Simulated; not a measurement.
# BaCu3: one candidate of a structure search

Aim: relax a trial structure of BaCu3 and see where it ends.

Computed with an electronic-structure code (DFT PBE, scalar-relativistic, plane waves, PAW, unless a step's input says otherwise).

### Step 1. The structure to begin with

The structure is hexagonal, space group P-6m2 (No. 187). Conventional cell: a = 3.104 Å, b = 3.104 Å, c = 9.791 Å, α = 90.00°, β = 90.00°, γ = 120.00°. Ba (site symmetry -6m2) has 6 Cu at 3.03 Å and 6 Ba at 3.10 Å as nearest neighbours. Cu (site symmetry -6m2) is surrounded by 12 Cu at 3.04 to 3.10 Å. Cu (site symmetry 3m) is surrounded by 3 Ba at 3.03 Å and 9 Cu at 3.04 to 3.10 Å.

Structure file:

```cif
data_structure
_symmetry_space_group_name_H-M 'P-6m2'
_symmetry_Int_Tables_number 187
_cell_length_a 3.1038
_cell_length_b 3.1038
_cell_length_c 9.7911
_cell_angle_alpha 90.000
_cell_angle_beta 90.000
_cell_angle_gamma 120.000
_cell_volume 81.69
loop_
_atom_site_label
_atom_site_type_symbol
_atom_site_symmetry_multiplicity
_atom_site_Wyckoff_symbol
_atom_site_fract_x
_atom_site_fract_y
_atom_site_fract_z
_atom_site_occupancy
Ba1 Ba 1 a 0.00000 0.00000 0.00000 1
Cu1 Cu 1 b 0.00000 0.00000 0.50000 1
Cu2 Cu 2 i 0.66667 0.33333 0.24938 1
```

A structure generator made this guess: species swapped into a database cell of LiZn3 (P-6m2, No. 187), with Ba on the Li sites and Cu on the Zn sites. Lengths come from tabulated atomic sizes and are only a guess.

### Step 2. A first look at the guess

File input.yaml:

```yaml
crystal:
  lattice:
    - [3.10379964, 0.0, 0.0]
    - [-1.55189982, 2.68796934, 0.0]
    - [0.0, 0.0, 9.79110706]
  atoms:
    - { symbol: Ba, position: [0.0, 0.0, 0.0] }
    - { symbol: Cu, position: [0.0, 0.0, 0.5] }
    - { symbol: Cu, position: [0.66666667, 0.33333333, 0.249384] }
    - { symbol: Cu, position: [0.66666667, 0.33333333, 0.750616] }
basis:
  ecutwfc: 420
kpoints:
  mp_grid: { grid: [6, 6, 2] }
hamiltonian:
  xc: pbe
scf:
  occupations: { method: gaussian, width: 0.1 }
  lower_state_search: "off"
output:
  forces: true
  stress: true
  eigenvalues: true
```

The run is started by

```sh
dft run input.yaml --threads 1 --pin off --max-ram 2048MiB --backend cpu --events-out ev --progress --plain --runs-dir out
```

Log, cut to the lines that bear on the results:

```text
[...]
SCF converged after 10 iterations
Free energy (F): -25821.390330 eV
[...]
E sigma→0 (E₀):  -25821.382673 eV
Entropy (-TS):   -0.015315 eV (-3.829 meV/atom)
Fermi energy:    11.185768 eV
[...]
--- Forces (eV/Å), atoms counted from 1 ---
  atom   1  Ba     0.00000000    -0.00000000     0.00000000
  atom   2  Cu     0.00000000    -0.00000000     0.00000000
  atom   3  Cu     0.00000000    -0.00000000     1.29759174
  atom   4  Cu     0.00000000    -0.00000000    -1.29759174
[...]
--- Stress (GPa, compression-positive) ---
        1.225381      -0.000000       0.000000
       -0.000000       1.225381       0.000000
        0.000000       0.000000      -1.628790
  P = ⅓ Tr σ = 0.2740 GPa (2.740 kbar)
--- Band table (eV; the first three rows and the last of 14) ---
[...]
```

It took 2.2 s on 1 thread of AMD EPYC 9R45 (Zen 5), shared host; peak memory 0.4 GiB.

From the probe: pressure 0.3 GPa, largest force 1.30 eV/Å, gap on this mesh none (metal). A guess like this is first relaxed loosely on the coarse mesh.

[end of part 1 of 3]
